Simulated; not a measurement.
# Si: biaxial against axial strain, part 2 of 3

The task, for Si: map the energy over biaxial and axial strain.

DFT r2SCAN, scalar-relativistic, plane waves, PAW.

### Step 9. At p = 0.080, q = -0.080

Input file input.yaml:

```yaml
crystal:
  lattice:
    - [-1.7570681244, 1.7570681244, 1.214703462]
    - [1.7570681244, -1.7570681244, 1.214703462]
    - [1.7570681244, 1.7570681244, -1.214703462]
  atoms:
    - { symbol: Si, position: [0.0, 0.0, 0.0] }
basis:
  ecutwfc: 500
kpoints:
  mp_grid: { grid: [22, 22, 22] }
hamiltonian:
  xc: r2scan
scf:
  occupations: { method: gaussian, width: 0.15 }
output:
  forces: true
  stress: true
  eigenvalues: true
  write_density: true
  write_potential: true
  elf: true
  volumetric_format: npy
```

Command:

```sh
$ dft run input.yaml --threads 1 --pin off --max-ram 2560MiB --backend cpu --events-out ev --progress --plain --runs-dir out
```

The program printed (excerpt; [...] marks lines left out):

```text
[...]
SCF converged after 6 iterations
Free energy (F): -638.362399 eV
[...]
E sigma→0 (E₀):  -638.360473 eV
Entropy (-TS):   -0.003850 eV (-3.850 meV/atom)
Fermi energy:    10.194786 eV
[...]
--- Forces (eV/Å), atoms counted from 1 ---
  atom   1  Si     0.00000000     0.00000000     0.00000000
[...]
--- Stress (GPa, compression-positive) ---
       -4.958171      -0.000000      -0.000000
       -0.000000      -4.958171       0.000000
       -0.000000       0.000000       3.777025
  P = ⅓ Tr σ = -2.0464 GPa (-20.464 kbar)
--- Band table (eV; the first three rows and the last of 834) ---
  k-point 0: bands = ["-4.8124", "18.0166", "18.0166", "18.0855", "21.2164", "27.0312"]
[...]
```

Wall time 7.4 s (1 thread of Intel Xeon 6975P-C (Granite Rapids), shared host); peak memory 0.48 GiB.

Axes a, b and c in the maps are those of this run's conventional cell (a, b, c = 3.514, 3.514, 2.429 Å).

Density in a lattice plane of the grid's cell (edges 3.51 and 2.43 Å, at 0.000 of the third edge), which holds Si.

Values in e/Å³, 8 rows by 12 columns:
```
0.14 0.22 0.34 0.32 0.21 0.14 0.11 0.14 0.21 0.32 0.35 0.22
0.37 0.39 0.38 0.29 0.19 0.13 0.11 0.13 0.19 0.29 0.38 0.39
0.45 0.42 0.34 0.25 0.17 0.13 0.11 0.13 0.17 0.25 0.34 0.42
0.43 0.39 0.31 0.23 0.16 0.12 0.11 0.12 0.16 0.23 0.31 0.39
0.45 0.42 0.34 0.25 0.17 0.13 0.11 0.13 0.17 0.25 0.34 0.42
0.37 0.39 0.38 0.29 0.19 0.13 0.11 0.13 0.19 0.29 0.38 0.39
0.14 0.22 0.35 0.32 0.21 0.14 0.11 0.14 0.21 0.32 0.34 0.22
0.03 0.12 0.30 0.32 0.22 0.14 0.11 0.14 0.22 0.32 0.30 0.12
```
Columns run along the first of these edges and rows up along the second, over one cell in 12 and 8 even steps from the bottom left corner. Atoms in the plane (fractional): Si at (0.00, 0.00).

ELF in the same plane.

Ten even steps from '0' (0.11) to '9' (0.77):
```
643356765310001356765334
333467764210001246776433
455677754210001245777655
777887653200000135678877
998887542100000124578889
998876532100000123567889
998875432100000123457889
998876532100000123567889
998887542100000124578889
777887653100000235678877
455677754210001245777655
333467764210001246776433
643356765310001356765334
974346765310001356764347
```
Columns run along the first of these edges and rows up along the second, over one cell in 24 and 14 even steps from the bottom left corner. Atoms in the plane (fractional): Si at (0.00, 0.00).

Both are smooth fields of the valence electrons: close to the nuclei they are not physical.

The highest ELF values outside the cores: 0.74 on the Si–Si line, 1.0 Å from Si; 0.72 in the shell around Si, 0.9 Å from Si.

### Step 10. At p = 0.080, q = 0.000

Input file input.yaml:

```yaml
crystal:
  lattice:
    - [-1.7570681244, 1.7570681244, 1.32032985]
    - [1.7570681244, -1.7570681244, 1.32032985]
    - [1.7570681244, 1.7570681244, -1.32032985]
  atoms:
    - { symbol: Si, position: [0.0, 0.0, 0.0] }
basis:
  ecutwfc: 500
kpoints:
  mp_grid: { grid: [22, 22, 22] }
hamiltonian:
  xc: r2scan
scf:
  occupations: { method: gaussian, width: 0.15 }
output:
  forces: true
  stress: true
  eigenvalues: true
```

Command:

```sh
$ dft run input.yaml --threads 1 --pin off --max-ram 2560MiB --backend cpu --events-out ev --progress --plain --runs-dir out
```

The program printed (excerpt; [...] marks lines left out):

```text
[...]
SCF converged after 6 iterations
Free energy (F): -638.327738 eV
[...]
E sigma→0 (E₀):  -638.325476 eV
Entropy (-TS):   -0.004524 eV (-4.524 meV/atom)
Fermi energy:    9.132178 eV
[...]
--- Forces (eV/Å), atoms counted from 1 ---
  atom   1  Si     0.00000000    -0.00000000    -0.00000000
[...]
--- Stress (GPa, compression-positive) ---
       -8.485962       0.000000       0.000000
        0.000000      -8.485962       0.000000
        0.000000      -0.000000     -10.492523
  P = ⅓ Tr σ = -9.1548 GPa (-91.548 kbar)
--- Band table (eV; the first three rows and the last of 834) ---
  k-point 0: bands = ["-5.0774", "17.4598", "17.4598", "17.9103", "21.1191", "22.8616"]
[...]
```

It took 5.5 s on 1 thread of Intel Xeon 6975P-C (Granite Rapids), shared host; peak memory 0.51 GiB.

### Step 11. Point p = 0.080, q = 0.080

Edit input.yaml of step 10 so:

```diff
@@ -2,5 +2,5 @@
   lattice:
-    - [-1.7570681244, 1.7570681244, 1.32032985]
-    - [1.7570681244, -1.7570681244, 1.32032985]
-    - [1.7570681244, 1.7570681244, -1.32032985]
+    - [-1.7570681244, 1.7570681244, 1.425956238]
+    - [1.7570681244, -1.7570681244, 1.425956238]
+    - [1.7570681244, 1.7570681244, -1.425956238]
   atoms:
```

Command:

```sh
$ dft run input.yaml --threads 1 --pin off --max-ram 2560MiB --backend cpu --events-out ev --progress --plain --runs-dir out
```

The program printed (excerpt; [...] marks lines left out):

```text
[...]
SCF converged after 6 iterations
Free energy (F): -638.221861 eV
[...]
E sigma→0 (E₀):  -638.219583 eV
Entropy (-TS):   -0.004556 eV (-4.556 meV/atom)
Fermi energy:    8.165895 eV
[...]
--- Forces (eV/Å), atoms counted from 1 ---
  atom   1  Si     0.00000000     0.00000000    -0.00000000
[...]
--- Stress (GPa, compression-positive) ---
      -11.259634      -0.000000      -0.000000
       -0.000000     -11.259634      -0.000000
       -0.000000       0.000000     -15.183600
  P = ⅓ Tr σ = -12.5676 GPa (-125.676 kbar)
--- Band table (eV; the first three rows and the last of 834) ---
  k-point 0: bands = ["-5.3168", "16.7259", "16.7259", "17.7691", "19.6833", "21.0365"]
[...]
```

It took 8.7 s on 1 thread of Intel Xeon 6975P-C (Granite Rapids), shared host; peak memory 0.52 GiB.

### Step 12. p = -0.080, q = -0.040

Edit input.yaml of step 11 so:

```diff
@@ -2,5 +2,5 @@
   lattice:
-    - [-1.7570681244, 1.7570681244, 1.425956238]
-    - [1.7570681244, -1.7570681244, 1.425956238]
-    - [1.7570681244, 1.7570681244, -1.425956238]
+    - [-1.4967617356, 1.4967617356, 1.267516656]
+    - [1.4967617356, -1.4967617356, 1.267516656]
+    - [1.4967617356, 1.4967617356, -1.267516656]
   atoms:
```

Command:

```sh
$ dft run input.yaml --threads 1 --pin off --max-ram 2560MiB --backend cpu --events-out ev --progress --plain --runs-dir out
```

The program printed (excerpt; [...] marks lines left out):

```text
[...]
SCF converged after 6 iterations
Free energy (F): -638.169172 eV
[...]
E sigma→0 (E₀):  -638.167480 eV
Entropy (-TS):   -0.003383 eV (-3.383 meV/atom)
Fermi energy:    14.373476 eV
[...]
--- Forces (eV/Å), atoms counted from 1 ---
  atom   1  Si     0.00000000     0.00000000    -0.00000000
[...]
--- Stress (GPa, compression-positive) ---
       35.816371      -0.000000      -0.000000
       -0.000000      35.816371       0.000000
       -0.000000       0.000000      27.298123
  P = ⅓ Tr σ = 32.9770 GPa (329.770 kbar)
--- Band table (eV; the first three rows and the last of 834) ---
  k-point 0: bands = ["-3.4516", "25.6907", "28.5567", "28.5567", "30.0463", "31.1657"]
[...]
```

Wall time 3.8 s (1 thread of Intel Xeon 6975P-C (Granite Rapids), shared host); peak memory 0.43 GiB.

### Step 13. At p = -0.080, q = 0.040

Edit input.yaml of step 12 so:

```diff
@@ -2,5 +2,5 @@
   lattice:
-    - [-1.4967617356, 1.4967617356, 1.267516656]
-    - [1.4967617356, -1.4967617356, 1.267516656]
-    - [1.4967617356, 1.4967617356, -1.267516656]
+    - [-1.4967617356, 1.4967617356, 1.373143044]
+    - [1.4967617356, -1.4967617356, 1.373143044]
+    - [1.4967617356, 1.4967617356, -1.373143044]
   atoms:
```

Command:

```sh
$ dft run input.yaml --threads 1 --pin off --max-ram 2560MiB --backend cpu --events-out ev --progress --plain --runs-dir out
```

The program printed (excerpt; [...] marks lines left out):

```text
[...]
SCF converged after 6 iterations
Free energy (F): -638.274962 eV
[...]
E sigma→0 (E₀):  -638.272685 eV
Entropy (-TS):   -0.004553 eV (-4.553 meV/atom)
Fermi energy:    13.027064 eV
[...]
--- Forces (eV/Å), atoms counted from 1 ---
  atom   1  Si     0.00000000    -0.00000000    -0.00000000
[...]
--- Stress (GPa, compression-positive) ---
       20.670627      -0.000000      -0.000000
       -0.000000      20.670627       0.000000
       -0.000000       0.000000      11.282051
  P = ⅓ Tr σ = 17.5411 GPa (175.411 kbar)
--- Band table (eV; the first three rows and the last of 834) ---
  k-point 0: bands = ["-3.8666", "25.5377", "27.2884", "27.2884", "28.1117", "28.1117"]
[...]
```

Wall time 3.7 s (1 thread of Intel Xeon 6975P-C (Granite Rapids), shared host); peak memory 0.45 GiB.

### Step 14. At p = -0.040, q = -0.080

Edit input.yaml of step 13 so:

```diff
@@ -2,5 +2,5 @@
   lattice:
-    - [-1.4967617356, 1.4967617356, 1.373143044]
-    - [1.4967617356, -1.4967617356, 1.373143044]
-    - [1.4967617356, 1.4967617356, -1.373143044]
+    - [-1.5618383328, 1.5618383328, 1.214703462]
+    - [1.5618383328, -1.5618383328, 1.214703462]
+    - [1.5618383328, 1.5618383328, -1.214703462]
   atoms:
```

Command:

```sh
$ dft run input.yaml --threads 1 --pin off --max-ram 2560MiB --backend cpu --events-out ev --progress --plain --runs-dir out
```

The program printed (excerpt; [...] marks lines left out):

```text
Warning: RAYON_NUM_THREADS=1 ignored (pool sized by the plan → 1); use --threads N
[...]
Pseudopotentials: kind: paw
Pseudopotential: Si, paw, valence charge 4, recommended cutoff 500 eV (meta_gga), Si.paw
Functional definition: r2SCAN
[...]
Crystal: 1 atoms, lattice volume = 11.852 Å³
Basis set: ecut = 500 eV, 309 PW (Γ), exchange–correlation on 80×80×80 points (64 copies of the dense FFT grid, shifted against one another)
[...]
Entropy (-TS):   -0.003689 eV (-3.689 meV/atom)
Fermi energy:    13.702009 eV
[...]
--- Forces (eV/Å), atoms counted from 1 ---
  atom   1  Si     0.00000000     0.00000000    -0.00000000
[...]
--- Stress (GPa, compression-positive) ---
       22.406221      -0.000000      -0.000000
       -0.000000      22.406221       0.000000
       -0.000000       0.000000      27.724441
  P = ⅓ Tr σ = 24.1790 GPa (241.790 kbar)
--- Band table (eV; the first three rows and the last of 834) ---
  k-point 0: bands = ["-3.6903", "23.4799", "25.7246", "25.7246", "27.5627", "31.8521"]
[...]
```

It took 5.2 s on 1 thread of Intel Xeon 6975P-C (Granite Rapids), shared host; peak memory 0.45 GiB.

### Step 15. At p = -0.040, q = 0.000

Edit input.yaml of step 14 so:

```diff
@@ -2,5 +2,5 @@
   lattice:
-    - [-1.5618383328, 1.5618383328, 1.214703462]
-    - [1.5618383328, -1.5618383328, 1.214703462]
-    - [1.5618383328, 1.5618383328, -1.214703462]
+    - [-1.5618383328, 1.5618383328, 1.32032985]
+    - [1.5618383328, -1.5618383328, 1.32032985]
+    - [1.5618383328, 1.5618383328, -1.32032985]
   atoms:
```

Command:

```sh
$ dft run input.yaml --threads 1 --pin off --max-ram 2560MiB --backend cpu --events-out ev --progress --plain --runs-dir out
```

The program printed (excerpt; [...] marks lines left out):

```text
[...]
SCF converged after 6 iterations
Free energy (F): -638.359451 eV
[...]
E sigma→0 (E₀):  -638.357358 eV
Entropy (-TS):   -0.004187 eV (-4.187 meV/atom)
Fermi energy:    12.400522 eV
[...]
--- Forces (eV/Å), atoms counted from 1 ---
  atom   1  Si    -0.00000000    -0.00000000     0.00000000
[...]
--- Stress (GPa, compression-positive) ---
       11.457963      -0.000000      -0.000000
       -0.000000      11.457963       0.000000
       -0.000000       0.000000       5.447295
  P = ⅓ Tr σ = 9.4544 GPa (94.544 kbar)
--- Band table (eV; the first three rows and the last of 834) ---
  k-point 0: bands = ["-4.0879", "23.3027", "24.8486", "24.8486", "27.3464", "28.3189"]
[...]
```

Wall time 5 s (1 thread of Intel Xeon 6975P-C (Granite Rapids), shared host); peak memory 0.45 GiB.

### Step 16. Point p = -0.040, q = 0.080

Edit input.yaml of step 15 so:

```diff
@@ -2,5 +2,5 @@
   lattice:
-    - [-1.5618383328, 1.5618383328, 1.32032985]
-    - [1.5618383328, -1.5618383328, 1.32032985]
-    - [1.5618383328, 1.5618383328, -1.32032985]
+    - [-1.5618383328, 1.5618383328, 1.425956238]
+    - [1.5618383328, -1.5618383328, 1.425956238]
+    - [1.5618383328, 1.5618383328, -1.425956238]
   atoms:
```

Command:

```sh
$ dft run input.yaml --threads 1 --pin off --max-ram 2560MiB --backend cpu --events-out ev --progress --plain --runs-dir out
```

The program printed (excerpt; [...] marks lines left out):

```text
[...]
SCF converged after 6 iterations
Free energy (F): -638.360186 eV
[...]
E sigma→0 (E₀):  -638.357795 eV
Entropy (-TS):   -0.004782 eV (-4.782 meV/atom)
Fermi energy:    11.205998 eV
[...]
--- Forces (eV/Å), atoms counted from 1 ---
  atom   1  Si    -0.00000000    -0.00000000    -0.00000000
[...]
--- Stress (GPa, compression-positive) ---
        3.052280      -0.000000      -0.000000
       -0.000000       3.052280       0.000000
       -0.000000       0.000000      -3.414272
  P = ⅓ Tr σ = 0.8968 GPa (8.968 kbar)
--- Band table (eV; the first three rows and the last of 834) ---
  k-point 0: bands = ["-4.4320", "23.1629", "23.6231", "23.6231", "24.9405", "25.6503"]
[...]
```

Wall time 5 s (1 thread of Intel Xeon 6975P-C (Granite Rapids), shared host); peak memory 0.47 GiB.

### Step 17. p = 0.000, q = -0.040

Edit input.yaml of step 16 so:

```diff
@@ -2,5 +2,5 @@
   lattice:
-    - [-1.5618383328, 1.5618383328, 1.425956238]
-    - [1.5618383328, -1.5618383328, 1.425956238]
-    - [1.5618383328, 1.5618383328, -1.425956238]
+    - [-1.62691493, 1.62691493, 1.267516656]
+    - [1.62691493, -1.62691493, 1.267516656]
+    - [1.62691493, 1.62691493, -1.267516656]
   atoms:
```

Command:

```sh
$ dft run input.yaml --threads 1 --pin off --max-ram 2560MiB --backend cpu --events-out ev --progress --plain --runs-dir out
```

The program printed (excerpt; [...] marks lines left out):

```text
[...]
SCF converged after 6 iterations
Free energy (F): -638.392829 eV
[...]
E sigma→0 (E₀):  -638.390658 eV
Entropy (-TS):   -0.004341 eV (-4.341 meV/atom)
Fermi energy:    11.813708 eV
[...]
--- Forces (eV/Å), atoms counted from 1 ---
  atom   1  Si     0.00000000    -0.00000000     0.00000000
[...]
--- Stress (GPa, compression-positive) ---
        4.156108      -0.000000      -0.000000
       -0.000000       4.156108      -0.000000
       -0.000000       0.000000       5.410078
  P = ⅓ Tr σ = 4.5741 GPa (45.741 kbar)
--- Band table (eV; the first three rows and the last of 834) ---
  k-point 0: bands = ["-4.2837", "21.3586", "22.4781", "22.4781", "25.1431", "28.2869"]
[...]
```

Run time: 5.2 s. Hardware: 1 thread of Intel Xeon 6975P-C (Granite Rapids), shared host; peak memory 0.46 GiB.

### Step 18. Point p = 0.000, q = 0.040

Edit input.yaml of step 17 so:

```diff
@@ -2,5 +2,5 @@
   lattice:
-    - [-1.62691493, 1.62691493, 1.267516656]
-    - [1.62691493, -1.62691493, 1.267516656]
-    - [1.62691493, 1.62691493, -1.267516656]
+    - [-1.62691493, 1.62691493, 1.373143044]
+    - [1.62691493, -1.62691493, 1.373143044]
+    - [1.62691493, 1.62691493, -1.373143044]
   atoms:
```

Command:

```sh
$ dft run input.yaml --threads 1 --pin off --max-ram 2560MiB --backend cpu --events-out ev --progress --plain --runs-dir out
```

The program printed (excerpt; [...] marks lines left out):

```text
Warning: RAYON_NUM_THREADS=1 ignored (pool sized by the plan → 1); use --threads N
[...]
Pseudopotentials: kind: paw
Pseudopotential: Si, paw, valence charge 4, recommended cutoff 500 eV (meta_gga), Si.paw
Functional definition: r2SCAN
[...]
Crystal: 1 atoms, lattice volume = 14.538 Å³
Basis set: ecut = 500 eV, 357 PW (Γ), exchange–correlation on 80×80×80 points (64 copies of the dense FFT grid, shifted against one another)
[...]
Entropy (-TS):   -0.004669 eV (-4.669 meV/atom)
Fermi energy:    10.650628 eV
[...]
--- Forces (eV/Å), atoms counted from 1 ---
  atom   1  Si     0.00000000    -0.00000000    -0.00000000
[...]
--- Stress (GPa, compression-positive) ---
       -2.074281      -0.000000      -0.000000
       -0.000000      -2.074281      -0.000000
       -0.000000       0.000000      -6.511998
  P = ⅓ Tr σ = -3.5535 GPa (-35.535 kbar)
--- Band table (eV; the first three rows and the last of 834) ---
  k-point 0: bands = ["-4.6123", "21.2009", "21.6005", "21.6005", "24.5211", "24.9826"]
[...]
```

It took 4.9 s on 1 thread of Intel Xeon 6975P-C (Granite Rapids), shared host; peak memory 0.46 GiB.

(Continued in part 3 of 3.)
